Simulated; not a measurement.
**CH₆OSi₂: a spread of methods and bases**

How do the results and run time of CH₆OSi₂ respond when the settings are drawn wide?

Method: the settings change from run to run; program: unnamed code, Gaussian basis.

## Step 1: The molecule

The structure was relaxed beforehand with PBE0-D4 in a triple-zeta def2 set.

SMILES `O=C([SiH3])[SiH3]`, 10 atoms, charge 0, spin multiplicity 1.

Atoms are counted from 1 here; the program's logs count them from 0.

Bond lengths: O1–C2 1.212 Å, C2–Si3 1.942 Å, C2–Si4 1.942 Å, Si3–H5 1.488 Å, Si3–H6 1.488 Å, Si3–H7 1.482 Å, Si4–H8 1.482 Å, Si4–H9 1.488 Å, Si4–H10 1.488 Å. Angles: O1–C2–Si3 119.9°, O1–C2–Si4 119.9°, Si3–C2–Si4 120.3°, C2–Si3–H5 108.3°, C2–Si3–H6 108.3°, C2–Si3–H7 109.7°, H5–Si3–H6 108.2°, H5–Si3–H7 111.1°, H6–Si3–H7 111.1°, C2–Si4–H8 109.7°, C2–Si4–H9 108.3°, C2–Si4–H10 108.3°, H8–Si4–H9 111.1°, H8–Si4–H10 111.1°, H9–Si4–H10 108.2°.

## Step 2: wPBEh/def2-SVPD

Set apart from the defaults: atoms shaken by 0.03 Å, density fitting with def2-universal-jkfit, a grid of angular degree 23, high accuracy.

in.yaml

```yaml
crystal:
  periodic: [false, false, false]
  atoms:
    - {symbol: O, position_ang: [1.634136, -0.662748, -1.095796]}
    - {symbol: C, position_ang: [0.634866, -0.272541, -0.386505]}
    - {symbol: Si, position_ang: [-0.027986, 1.506756, -0.794823]}
    - {symbol: Si, position_ang: [-0.165757, -1.401429, 0.982219]}
    - {symbol: H, position_ang: [-1.493054, 1.344473, -1.124263]}
    - {symbol: H, position_ang: [0.023922, 2.306455, 0.463491]}
    - {symbol: H, position_ang: [0.690205, 2.073625, -1.886286]}
    - {symbol: H, position_ang: [0.550931, -2.756402, 1.088581]}
    - {symbol: H, position_ang: [-0.091887, -0.655359, 2.281158]}
    - {symbol: H, position_ang: [-1.558655, -1.571255, 0.646616]}
basis:
  gaussian: {orbitals: def2-SVPD, fitting: {mean_field: def2-universal-jkfit}, final_grid: {core_spheres: 8, valence_spheres: 7, degree: 23}}
hamiltonian: {xc: {name: wPBEh}}
accuracy: high
```

On the command line:

```sh
$ dft run in.yaml --threads 2 --pin off --events-out ev --progress --plain --max-ram 4352MiB
```

Log:

```text
Functional definition: wPBEh
  name "wPBEh"
  cite "Heyd, Scuseria & Ernzerhof, J. Chem. Phys. 118, 8207 (2003) doi:10.1063/1.1564060"
  cite "Krukau, Vydrov, Izmaylov & Scuseria, J. Chem. Phys. 125, 224106 (2006) doi:10.1063/1.2404663"
  cite "Heyd & Scuseria, J. Chem. Phys. 120, 7274 (2004) doi:10.1063/1.1668634"
  cite "Ernzerhof & Perdew, J. Chem. Phys. 109, 3313 (1998) doi:10.1063/1.476928"
  cite "Perdew, Burke & Ernzerhof, Phys. Rev. Lett. 77, 3865 (1996) doi:10.1103/PhysRevLett.77.3865"
  parent pbe
  parameter a = 0.25
  parameter omega = 0.11/bohr
  exchange = wpbe_x - a*pbe_x_sr(omega) + a*exact_x_sr(omega)
  correlation = pbe_c
516 factors; integrals over basis functions are off by at most 3.6e-1 eV
516 factors; integrals over basis functions are off by at most 2.2e-9 eV
mean field evaluation 1: about -18915.7920 eV, gradient 4.1e1 eV
mean field evaluation 2: about -18895.9381 eV, gradient 1.0e2 eV
mean field evaluation 4: about -18919.0975 eV, gradient 7.2e0 eV
mean field evaluation 8: about -18919.2278 eV, gradient 7.2e-2 eV
mean field evaluation 16: about -18919.2278 eV, gradient 7.2e-7 eV
mean field -18919.22782631 eV, -695.2687987037 hartree, gradient 4.0e-8 eV, S^2 0.000000; 0 other end points of the search recorded, 0 dependent functions left out
reference -18919.22783302 eV, -695.2687989504 hartree; 24, 24 occupied and 115, 115 virtual orbitals, 516 factors
Total energy: -18919.22783302 eV, -695.2687989504 hartree
```

It took 2.1 s on 2 threads of Arm Neoverse V1, shared host; peak memory 0.26 GiB.

## Step 3: revPBE/def2-mTZVP

This run has atoms shaken by 0.08 Å, D3(BJ) dispersion.

in.yaml

```yaml
crystal:
  periodic: [false, false, false]
  atoms:
    - {symbol: O, position_ang: [1.536108, -0.747634, -0.948133]}
    - {symbol: C, position_ang: [0.682610, -0.176720, -0.538564]}
    - {symbol: Si, position_ang: [-0.188488, 1.502987, -0.765370]}
    - {symbol: Si, position_ang: [-0.181899, -1.460523, 1.049915]}
    - {symbol: H, position_ang: [-1.554936, 1.264278, -1.106452]}
    - {symbol: H, position_ang: [-0.226691, 2.217344, 0.304307]}
    - {symbol: H, position_ang: [0.700452, 2.307225, -1.783443]}
    - {symbol: H, position_ang: [0.648555, -2.556876, 1.049262]}
    - {symbol: H, position_ang: [-0.217733, -0.603975, 2.416157]}
    - {symbol: H, position_ang: [-1.463356, -1.359877, 0.693798]}
basis:
  gaussian: {orbitals: def2-mTZVP}
hamiltonian: {xc: {name: revPBE}, dispersion: d3bj}
```

Launched as before.

Log:

```text
Functional definition: revPBE
  name "revPBE"
  cite "Zhang & Yang, Phys. Rev. Lett. 80, 890 (1998) doi:10.1103/PhysRevLett.80.890"
  cite "Perdew, Burke & Ernzerhof, Phys. Rev. Lett. 77, 3865 (1996) doi:10.1103/PhysRevLett.77.3865"
  parameter kappa = 1.245
  parameter beta = 0.06672455060314922
  exchange = pbe_x(kappa = kappa, mu = beta*pi^2/3)
  correlation = pbe_c(beta = beta)
1028 factors; their error is unknown
mean field evaluation 1: about -18924.5367 eV, gradient 5.2e1 eV
mean field evaluation 2: about -18895.3349 eV, gradient 1.2e2 eV
mean field evaluation 4: about -18929.6898 eV, gradient 1.5e1 eV
mean field evaluation 8: about -18930.1461 eV, gradient 2.9e-1 eV
mean field evaluation 16: about -18930.1324 eV, gradient 7.6e-5 eV
mean field -18930.13240871 eV, -695.6695347156 hartree, gradient 7.6e-5 eV, S^2 0.000000; 0 other end points of the search recorded, 0 dependent functions left out
reference -18930.13246450 eV, -695.6695367657 hartree; 24, 24 occupied and 81, 81 virtual orbitals, 1028 factors
Total energy: -18930.65649723 eV, -695.6887946134 hartree
```

Run time: 1.6 s. Hardware: 2 threads of Arm Neoverse V1, shared host.

## Step 4: RPBE/def2-mTZVP

Options: atoms shaken by 0.15 Å, D3(BJ) dispersion.

in.yaml

```yaml
crystal:
  periodic: [false, false, false]
  atoms:
    - {symbol: O, position_ang: [1.348512, -0.748409, -1.124008]}
    - {symbol: C, position_ang: [0.688462, -0.462350, -0.451611]}
    - {symbol: Si, position_ang: [-0.022457, 1.623281, -0.835695]}
    - {symbol: Si, position_ang: [-0.236543, -1.236641, 0.817661]}
    - {symbol: H, position_ang: [-1.787848, 1.259963, -1.218619]}
    - {symbol: H, position_ang: [-0.053314, 2.418316, 0.338210]}
    - {symbol: H, position_ang: [0.373171, 2.003378, -1.778687]}
    - {symbol: H, position_ang: [0.674444, -2.924027, 1.172893]}
    - {symbol: H, position_ang: [0.178743, -0.455412, 2.249902]}
    - {symbol: H, position_ang: [-1.667645, -1.466016, 0.661004]}
basis:
  gaussian: {orbitals: def2-mTZVP}
hamiltonian: {xc: {name: RPBE}, dispersion: d3bj}
```

Launched as before.

Log:

```text
Functional definition: RPBE
  name "RPBE"
  cite "Hammer, Hansen & Nørskov, Phys. Rev. B 59, 7413 (1999) doi:10.1103/PhysRevB.59.7413"
  cite "Perdew, Burke & Ernzerhof, Phys. Rev. Lett. 77, 3865 (1996) doi:10.1103/PhysRevLett.77.3865"
  parameter kappa = 0.804
  parameter beta = 0.06672455060314922
  exchange = rpbe_x(kappa = kappa, mu = beta*pi^2/3)
  correlation = pbe_c(beta = beta)
1028 factors; their error is unknown
mean field evaluation 1: about -18919.6120 eV, gradient 5.9e1 eV
mean field evaluation 2: about -18898.2759 eV, gradient 1.1e2 eV
mean field evaluation 4: about -18926.2216 eV, gradient 1.1e1 eV
mean field evaluation 8: about -18926.4661 eV, gradient 2.4e-1 eV
mean field evaluation 16: about -18926.4547 eV, gradient 1.3e-4 eV
mean field -18926.45466506 eV, -695.5343801293 hartree, gradient 2.8e-5 eV, S^2 0.000000; 0 other end points of the search recorded, 0 dependent functions left out
reference -18926.45471132 eV, -695.5343818291 hartree; 24, 24 occupied and 81, 81 virtual orbitals, 1028 factors
Total energy: -18927.95743771 eV, -695.5896060053 hartree
```

Wall time 1.6 s (2 threads of Arm Neoverse V1, shared host).

## Step 5: B97/6-31G*

This run has charge -1, multiplicity 2, high accuracy, the search for lower states set to off.

in.yaml

```yaml
crystal:
  periodic: [false, false, false]
  atoms:
    - {symbol: O, position_ang: [1.571284, -0.710476, -1.068959]}
    - {symbol: C, position_ang: [0.633605, -0.287530, -0.427836]}
    - {symbol: Si, position_ang: [-0.073302, 1.482795, -0.801127]}
    - {symbol: Si, position_ang: [-0.155312, -1.382578, 0.969163]}
    - {symbol: H, position_ang: [-1.508167, 1.344434, -1.168578]}
    - {symbol: H, position_ang: [0.012334, 2.292012, 0.444233]}
    - {symbol: H, position_ang: [0.700817, 2.109093, -1.899002]}
    - {symbol: H, position_ang: [0.551497, -2.683210, 1.044099]}
    - {symbol: H, position_ang: [-0.052696, -0.642376, 2.255477]}
    - {symbol: H, position_ang: [-1.596961, -1.573362, 0.655629]}
basis:
  gaussian: {orbitals: "6-31G*"}
total_charge: -1
magnetization: {spin_polarized: true, initial_magnetization: 1}
hamiltonian: {xc: {name: B97}}
accuracy: high
scf: {lower_state_search: off}
output: {forces: true}
```

The command is unchanged.

Log, shortened:

```text
Functional definition: B97
  name "B97"
  cite "Becke, J. Chem. Phys. 107, 8554 (1997) doi:10.1063/1.475007"
[...]
      + integral(e_c_pw_opposite_spin*poly(b97_u_opposite, cos0, cos1, cos2))
[...]
1813 factors; integrals over basis functions are off by at most 3.7e-9 eV
[...]
mean field -18931.00493384 eV, -695.7015994227 hartree, gradient 8.2e-8 eV, S^2 0.752390; 0 other end points of the search recorded, 0 dependent functions left out
[...]
reference -18931.00493676 eV, -695.7015995299 hartree; 25, 24 occupied and 55, 56 virtual orbitals, 1813 factors
Total energy: -18931.00493676 eV, -695.7015995299 hartree
Atom 0 at     1.571284    -0.710476    -1.068959 Å, force     4.710277    -2.121739    -3.215828 eV/Å
Atom 1 at     0.633605    -0.287530    -0.427836 Å, force    -4.149297     1.865431     2.826988 eV/Å
Atom 2 at    -0.073302     1.482795    -0.801127 Å, force     0.617993    -2.237770     0.731317 eV/Å
Atom 3 at    -0.155312    -1.382578     0.969163 Å, force     0.728409     1.627372    -1.656990 eV/Å
Atom 4 at    -1.508167     1.344434    -1.168578 Å, force    -0.585331     0.651559    -0.142822 eV/Å
Atom 5 at     0.012334     2.292012     0.444233 Å, force    -0.322070     0.814424     0.136790 eV/Å
Atom 6 at     0.700817     2.109093    -1.899002 Å, force    -0.010006     0.360887    -0.202757 eV/Å
Atom 7 at     0.551497    -2.683210     1.044099 Å, force    -0.029977    -0.341957     0.231655 eV/Å
Atom 8 at    -0.052696    -0.642376     2.255477 Å, force    -0.345993    -0.233149     0.786575 eV/Å
Atom 9 at    -1.596961    -1.573362     0.655629 Å, force    -0.614005    -0.385057     0.505071 eV/Å
Dipole moment:    -0.330296     0.149149     0.226081 e Å
Checks for a lower state left out: stability, starts, cluster_reference, orbital_swaps, neighbouring_geometries, increment
```

Wall time 24 s (2 threads of Arm Neoverse V1, shared host); peak memory 0.32 GiB.

Largest force 6.085 eV/Å, ⟨S²⟩ 0.752.

## Step 6: HSE06/6-31G*

Set apart from the defaults: charge +1, multiplicity 2, restricted open-shell orbitals, a point charge of -1.00 e beside it, D3(BJ) dispersion.

in.yaml: that of step 5 with these lines changed.

```diff
@@ -14,8 +14,6 @@
 basis:
-  gaussian: {orbitals: "6-31G*"}
-total_charge: -1
-magnetization: {spin_polarized: true, initial_magnetization: 1}
-hamiltonian: {xc: {name: B97}}
-accuracy: high
-scf: {lower_state_search: off}
+  gaussian: {orbitals: "6-31G*", point_charges: [{charge: -1.00, position_ang: [4.443, -0.450, -0.413]}]}
+total_charge: 1
+magnetization: {spin_polarized: false, initial_magnetization: 1}
+hamiltonian: {xc: {name: HSE06}, dispersion: d3bj}
 output: {forces: true}
```

The command is unchanged.

Log, shortened:

```text
Functional definition: HSE06
  name "HSE06"
  cite "Heyd, Scuseria & Ernzerhof, J. Chem. Phys. 118, 8207 (2003) doi:10.1063/1.1564060"
  cite "Krukau, Vydrov, Izmaylov & Scuseria, J. Chem. Phys. 125, 224106 (2006) doi:10.1063/1.2404663"
  cite "Heyd & Scuseria, J. Chem. Phys. 120, 7274 (2004) doi:10.1063/1.1668634"
  cite "Ernzerhof & Perdew, J. Chem. Phys. 109, 3313 (1998) doi:10.1063/1.476928"
  cite "Perdew, Burke & Ernzerhof, Phys. Rev. Lett. 77, 3865 (1996) doi:10.1103/PhysRevLett.77.3865"
  parent pbe
[...]
  # The whole range is PBE's own exchange, as in plane waves. The composition of these papers is wPBEh.
[...]
794 factors; integrals over basis functions are off by at most 7.4e-4 eV
124 factors; integrals over basis functions are off by at most 4.0e-7 eV
[...]
Atom 0 at     1.571284    -0.710476    -1.068959 Å, force    -1.810374     0.880984     1.343903 eV/Å
Atom 1 at     0.633605    -0.287530    -0.427836 Å, force     2.556130    -1.070791    -1.610924 eV/Å
Atom 2 at    -0.073302     1.482795    -0.801127 Å, force    -0.280559     1.732385    -0.395106 eV/Å
Atom 3 at    -0.155312    -1.382578     0.969163 Å, force    -0.352428    -1.127074     1.371844 eV/Å
Atom 4 at    -1.508167     1.344434    -1.168578 Å, force     0.121977    -0.440618     0.064660 eV/Å
Atom 5 at     0.012334     2.292012     0.444233 Å, force     0.142108    -0.408477     0.079065 eV/Å
Atom 6 at     0.700817     2.109093    -1.899002 Å, force     0.069220    -0.323121     0.075171 eV/Å
Atom 7 at     0.551497    -2.683210     1.044099 Å, force     0.083251     0.210192    -0.255072 eV/Å
Atom 8 at    -0.052696    -0.642376     2.255477 Å, force     0.159748     0.248990    -0.326616 eV/Å
Atom 9 at    -1.596961    -1.573362     0.655629 Å, force     0.140199     0.252792    -0.363818 eV/Å
Dipole moment:     0.178586     0.006849     0.027155 e Å
```

It took 3.8 s on 2 threads of Arm Neoverse V1, shared host.

Largest force 3.206 eV/Å.

(Continued in part 2 of 2.)
